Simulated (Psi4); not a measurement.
**A workflow on HBr (hydrogen bromide)**

We compute a structure relaxation (singlet HBr, r2SCAN-3c/def2-mTZVPP), then the energy (doublet HBr+, U-r2SCAN-3c/def2-mTZVPP), then a structure relaxation (doublet HBr+, U-r2SCAN-3c/def2-mTZVPP), then a single-point energy (singlet HBr, r2SCAN-3c/def2-mTZVPP) of BrH. 

The results are computed with Psi4 1.11.

**What was measured.**

From NIST CCCBDB, for the gas: dipole moment 0.83 D.

From Huber and Herzberg, Constants of Diatomic Molecules, for the gas: bond length 1.41444 Å.

How close the calculation comes is told below.

## 1. The system as given

The species is HBr (2 atoms), meant as a singlet with charge 0. As SMILES, `Br`. The coordinates come from a PBE0-D4/def2-TZVP relaxation. The run starts from this shape.

Bond lengths: Br1–H2 1.420 Å.

## 2. A structure relaxation at r2SCAN-3c/def2-mTZVPP (density fitting) (run 1)

Input file input.dat:

```
memory 1600 MB

molecule molecule1 {
  0 1
  Br    -0.603220     0.217960    -0.305050
  H      0.603220    -0.217960     0.305050
  units angstrom
  symmetry c1
}


e_tot, wfn = optimize("r2scan-3c", return_wfn=True)
```

On the command line:

```
psi4 input.dat output.dat -n 1
```

output.dat:

```text
[...]
  Running in c1 symmetry.
[...]
  Nuclear repulsion =   13.038750007487819
[...]
  Multiplicity = 1
[...]
  Nalpha       = 18
  Nbeta        = 18
[...]
    Number of basis functions: 41
[...]
   @DF-RKS iter   1: -2574.37904845773573   -1.11182e+00   3.70874e-02 DIIS/ADIIS
[...]
   @DF-RKS iter   6: -2574.73871096286575   -2.72848e-12   3.72511e-09 DIIS
[...]
    Orbital Energies [Eh]
    ---------------------
    Doubly Occupied:
       1A   -482.234768     2A    -62.313497     3A    -56.094472
       4A    -56.090927     5A    -56.090927     6A     -8.644047
       7A     -6.451217     8A     -6.437384     9A     -6.437384
      10A     -2.548669    11A     -2.544678    12A     -2.544678
      13A     -2.534546    14A     -2.534546    15A     -0.760556
      16A     -0.425501    17A     -0.284030    18A     -0.284030
[...]
  @DF-RKS Final Energy: -2574.73871096286575
   => Energetics <=
    Nuclear Repulsion Energy =             13.0273115275680365
    One-Electron Energy =               -3608.5423506740430639
    Two-Electron Energy =                1112.4356183887502993
    DFT Exchange-Correlation Energy =     -91.6609515444036020
    Empirical Dispersion Energy =           0.0016613392626881
    VV10 Nonlocal Energy =                  0.0000000000000000
    Total Energy =                      -2574.7387109628657527
[...]
 Multipole Moments:
 ------------------------------------------------------------------------------------
     Multipole            Electronic (a.u.)      Nuclear  (a.u.)        Total (a.u.)
 ------------------------------------------------------------------------------------
 L = 1.  Multiply by 2.5417464519 to convert [e a0] to [Debye]
 Dipole X            :          0.0000000            0.0000000            0.0000000
 Dipole Y            :         -0.0000000           -0.0000000           -0.0000000
 Dipole Z            :         -1.0474088            1.4670787            0.4196699
 Magnitude           :                                                    0.4196699
[...]
  -Total Gradient:
     Atom            X                  Y                   Z
    ------   -----------------  -----------------  -----------------
       1       -0.000000000001     0.000000000002     0.001554237028
       2        0.000000000000     0.000000000000     0.001789544311
[...]
    Final optimized geometry and variables:
    Molecular point group: c1
    Full point group: C_inf_v
    Geometry (in Angstrom), charge = 0, multiplicity = 1:
    BR          -0.000000000000     0.000000000000    -0.017927121302
    H            0.000000000000    -0.000000000000     1.403793878787
    Psi4 run time: 0:00:04.87
```

The script printed:

```text
Optimizer: Optimization complete!
```

It took 6 s on 1 thread of Intel Xeon 6975P-C (Granite Rapids), shared host; peak memory 0.35 GiB.

After the run. Bond lengths: Br1–H2 1.422 Å.

## 3. The doublet cation: the energy at U-r2SCAN-3c/def2-mTZVPP (density fitting) (run 2)

Input file input.in:

```
memory 1600 MB

molecule m {
  1 2
  Br
  H 1 1.421721
}

set {
  reference uks
}

energy("r2scan-3c")
```

On the command line:

```
psi4 input.in input.out -n 1
```

input.out:

```text
[...]
  Running in c2v symmetry.
[...]
  Nuclear repulsion =   13.027311528387074
[...]
  Multiplicity = 2
[...]
  Nalpha       = 18
  Nbeta        = 17
[...]
    Number of basis functions: 41
[...]
   @DF-UKS iter   1: -2574.07002508418191   -8.03575e-01   5.73127e-02 ADIIS/DIIS
[...]
   @DF-UKS iter   8: -2574.30561208510426   -1.19112e-08   7.25852e-07 DIIS
[...]
   @S^2 Observed:                7.536039199E-01
[...]
    Orbital Energies [Eh]
    ---------------------
    Alpha Occupied:
       1A1  -482.634942     2A1   -62.709563     1B2   -56.493914
       3A1   -56.489135     1B1   -56.485319     4A1    -9.039349
       2B2    -6.849349     5A1    -6.839038     2B1    -6.824381
       6A1    -2.948359     3B2    -2.947016     1A2    -2.936252
       3B1    -2.928274     7A1    -2.926606     8A1    -1.138938
       9A1    -0.760617     4B2    -0.681550     4B1    -0.623436
    Alpha Virtual:
      10A1    -0.314603    11A1    -0.004019     5B2     0.025046
       5B1     0.040491     6B2     0.043688    12A1     0.080474
       6B1     0.082633     2A2     0.087291    13A1     0.118006
[...]
  @DF-UKS Final Energy: -2574.30561208510426
   => Energetics <=
    Nuclear Repulsion Energy =             13.0273115283870737
    One-Electron Energy =               -3594.6840740445531992
    Two-Electron Energy =                1098.7048695524704272
    DFT Exchange-Correlation Energy =     -91.3553886787931901
    Empirical Dispersion Energy =           0.0016695573846496
    VV10 Nonlocal Energy =                  0.0000000000000000
    Total Energy =                      -2574.3056120851042579
  UHF NO Occupations:
  HONO-2 :    8 A1 1.9997415
  HONO-1 :    9 A1 1.9985027
[...]
 Multipole Moments:
 ------------------------------------------------------------------------------------
     Multipole            Electronic (a.u.)      Nuclear  (a.u.)        Total (a.u.)
 ------------------------------------------------------------------------------------
 L = 1.  Multiply by 2.5417464519 to convert [e a0] to [Debye]
 Dipole X            :          0.0000000            0.0000000            0.0000000
 Dipole Y            :          0.0000000            0.0000000            0.0000000
 Dipole Z            :         -0.8447567            1.4670787            0.6223220
 Magnitude           :                                                    0.6223220
[...]
```

Run time: 4.5 s. Hardware: 1 thread of Intel Xeon 6975P-C (Granite Rapids), shared host; peak memory 0.34 GiB.

## 4. The doublet cation: a structure relaxation at U-r2SCAN-3c/def2-mTZVPP (density fitting) (run 3)

Input file brh.dat:

```
memory 1600 MB

molecule {
  1 2
  Br    -0.603233     0.217965    -0.305057
  H      0.604266    -0.218338     0.305579
  units angstrom
  symmetry c1
}

set reference uks

E = opt('r2scan-3c')
```

On the command line:

```
psi4 brh.dat brh.out -n 1
```

brh.out:

```text
[...]
  Running in c1 symmetry.
[...]
  Nuclear repulsion =   13.027311961929250
[...]
  Multiplicity = 2
[...]
  Nalpha       = 18
  Nbeta        = 17
[...]
    Number of basis functions: 41
[...]
   @DF-UKS iter   1: -2574.07002560830233   -8.03576e-01   3.34029e-02 DIIS/ADIIS
[...]
   @DF-UKS iter   8: -2574.30597667847087   -2.27374e-12   8.47908e-09 DIIS
[...]
   @S^2 Observed:                7.536824968E-01
[...]
    Orbital Energies [Eh]
    ---------------------
    Alpha Occupied:
       1A   -482.634397     2A    -62.708793     3A    -56.493139
       4A    -56.488451     5A    -56.484550     6A     -9.038329
       7A     -6.848272     8A     -6.838099     9A     -6.823316
      10A     -2.947255    11A     -2.945988    12A     -2.935149
      13A     -2.927258    14A     -2.925507    15A     -1.134303
      16A     -0.755327    17A     -0.680019    18A     -0.621922
    Alpha Virtual:
      19A     -0.324943    20A     -0.002594    21A      0.025087
      22A      0.040587    23A      0.045847    24A      0.081687
      25A      0.084777    26A      0.088568    27A      0.120049
[...]
  @DF-UKS Final Energy: -2574.30597667847087
   => Energetics <=
    Nuclear Repulsion Energy =             12.7217980591230795
    One-Electron Energy =               -3594.1306818266184564
    Two-Electron Energy =                1098.4468168375001369
    DFT Exchange-Correlation Energy =     -91.3456319892064954
    Empirical Dispersion Energy =           0.0017222407308155
    VV10 Nonlocal Energy =                  0.0000000000000000
    Total Energy =                      -2574.3059766784708700
  UHF NO Occupations:
  HONO-2 :   16  A 1.9996982
  HONO-1 :   17  A 1.9985069
[...]
 Multipole Moments:
 ------------------------------------------------------------------------------------
     Multipole            Electronic (a.u.)      Nuclear  (a.u.)        Total (a.u.)
 ------------------------------------------------------------------------------------
 L = 1.  Multiply by 2.5417464519 to convert [e a0] to [Debye]
 Dipole X            :          0.0000000           -0.0000000            0.0000000
 Dipole Y            :         -0.0000000           -0.0000000           -0.0000000
 Dipole Z            :         -0.8542267            1.5023106            0.6480838
 Magnitude           :                                                    0.6480838
[...]
  -Total Gradient:
     Atom            X                  Y                   Z
    ------   -----------------  -----------------  -----------------
       1        0.000000000002     0.000000000000     0.001482818820
       2       -0.000000000000    -0.000000000000     0.001829831917
[...]
    Final optimized geometry and variables:
    Molecular point group: c1
    Full point group: C_inf_v
    Geometry (in Angstrom), charge = 1, multiplicity = 2:
    BR           0.000000000000     0.000000000000    -0.018357640399
    H           -0.000000000000    -0.000000000000     1.437505932295
    Psi4 run time: 0:00:10.19
[...]
```

Standard output:

```text
Optimizer: Optimization complete!
```

Wall time 12 s (1 thread of Intel Xeon 6975P-C (Granite Rapids), shared host); peak memory 0.36 GiB.

Step by step:

| step | energy from the first frame kept (eV) | largest force (eV/Å) |
| --- | --- | --- |
| 0 | 0.0000 | 0.8686 |
| 1 | -0.0093 | 0.1870 |
| 2 | -0.0099 | 0.0941 |

After the run. Bond lengths: Br1–H2 1.456 Å.

## 5. The energy at r2SCAN-3c/def2-mTZVPP (density fitting) (run 4)

Input file brh.xyz:

```xyz
2
BrH
Br    -0.603599     0.218097    -0.305242
H      0.632898    -0.228684     0.320059
```

Input file run.py:

```python
import psi4

psi4.set_memory(1600000000)
psi4.set_num_threads(1)
psi4.core.set_output_file('brh.out', False)

with open('brh.xyz') as f:
    atoms = ''.join(f.readlines()[2:])
molecule = psi4.geometry('0 1\n' + atoms + '')

options = {'reference': 'rks'}
psi4.set_options(options)

result = psi4.energy('R2SCAN-3C', molecule=molecule)
print(f'R2SCAN-3C energy: {result:.10f} Eh')
```

On the command line:

```
python run.py
```

brh.out:

```text
[...]
  Running in c2v symmetry.
[...]
  Nuclear repulsion =   12.721795984560469
[...]
  Multiplicity = 1
[...]
  Nalpha       = 18
  Nbeta        = 18
[...]
    Number of basis functions: 41
[...]
   @DF-RKS iter   1: -2574.37521519297161   -1.12940e+00   6.37137e-02 ADIIS/DIIS
[...]
   @DF-RKS iter   7: -2574.73808701406097   -2.56450e-08   4.48407e-07 DIIS
[...]
    Orbital Energies [Eh]
    ---------------------
    Doubly Occupied:
       1A1  -482.235699     2A1   -62.314176     3A1   -56.095258
       1B2   -56.091594     1B1   -56.091594     4A1    -8.644462
       5A1    -6.451793     2B1    -6.437705     2B2    -6.437705
       6A1    -2.549042     3B1    -2.545112     3B2    -2.545112
       7A1    -2.534811     1A2    -2.534811     8A1    -0.756594
       9A1    -0.422205     4B1    -0.283457     4B2    -0.283457
[...]
  @DF-RKS Final Energy: -2574.73808701406097
   => Energetics <=
    Nuclear Repulsion Energy =             12.7217959845604689
    One-Electron Energy =               -3607.9393445199061716
    Two-Electron Energy =                1112.1284787132260590
    DFT Exchange-Correlation Energy =     -91.6507310706798961
    Empirical Dispersion Energy =           0.0017138787379221
    VV10 Nonlocal Energy =                  0.0000000000000000
    Total Energy =                      -2574.7380870140609659
[...]
 Multipole Moments:
 ------------------------------------------------------------------------------------
     Multipole            Electronic (a.u.)      Nuclear  (a.u.)        Total (a.u.)
 ------------------------------------------------------------------------------------
 L = 1.  Multiply by 2.5417464519 to convert [e a0] to [Debye]
 Dipole X            :          0.0000000            0.0000000            0.0000000
 Dipole Y            :          0.0000000           -0.0000000           -0.0000000
 Dipole Z            :         -1.0755759            1.5023108            0.4267349
 Magnitude           :                                                    0.4267349
[...]
```

The script printed:

```text
R2SCAN-3C energy: -2574.7380870141 Eh
```

Wall time 4.5 s (1 thread of Intel Xeon 6975P-C (Granite Rapids), shared host); peak memory 0.34 GiB.

## 6. Outcome

| quantity | value |
| --- | --- |
| run 1, r2SCAN-3c/def2-mTZVPP: total energy at the end | -2574.73871 Eh |
| run 1, r2SCAN-3c/def2-mTZVPP: dipole moment | 1.07 D |
| run 1, r2SCAN-3c/def2-mTZVPP: HOMO energy | -7.73 eV |
| run 1, r2SCAN-3c/def2-mTZVPP: LUMO energy | -0.46 eV |
| run 1, r2SCAN-3c/def2-mTZVPP: HOMO–LUMO gap | 7.27 eV |
| run 1, r2SCAN-3c/def2-mTZVPP: bond length | 1.422 Å |
| doublet cation, run 2: total energy | -2574.30561 Eh |
| doublet cation, run 2: HOMO energy (highest over α and β) | -16.50 eV |
| doublet cation, run 2: LUMO energy (lowest over α and β) | -15.63 eV |
| doublet cation, run 2: ⟨S²⟩ | 0.754 |
| doublet cation, run 3: total energy at the end | -2574.30598 Eh |
| doublet cation, run 3: HOMO energy (highest over α and β) | -16.46 eV |
| doublet cation, run 3: LUMO energy (lowest over α and β) | -15.59 eV |
| doublet cation, run 3: bond length | 1.456 Å |
| doublet cation, run 3: ⟨S²⟩ | 0.754 |
| run 4, r2SCAN-3c/def2-mTZVPP: total energy | -2574.73809 Eh |
| run 4, r2SCAN-3c/def2-mTZVPP: dipole moment | 1.08 D |
| run 4, r2SCAN-3c/def2-mTZVPP: HOMO energy | -7.71 eV |
| run 4, r2SCAN-3c/def2-mTZVPP: LUMO energy | -0.77 eV |
| run 4, r2SCAN-3c/def2-mTZVPP: HOMO–LUMO gap | 6.95 eV |
| adiabatic ionisation energy (to the doublet cation, no zero-point term) | 11.775 eV |

**Reading.** The adiabatic ionisation energy (to the doublet cation, no zero-point term) is 11.78 eV (272 kcal/mol). The optimisation (run 1, r2SCAN-3c/def2-mTZVPP) took 2 steps and changed the energy by +0.000 eV. At r2SCAN-3c/def2-mTZVPP: The measured dipole moment is 0.83 D (NIST CCCBDB); the computed value is 0.24 D (29 %) too high. At r2SCAN-3c/def2-mTZVPP: The measured bond length is 1.414 Å (Huber and Herzberg, Constants of Diatomic Molecules); the computed value is 0.007 Å (0.5 %) too high. The optimisation (doublet cation, run 3) took 3 steps and changed the energy by -0.010 eV.
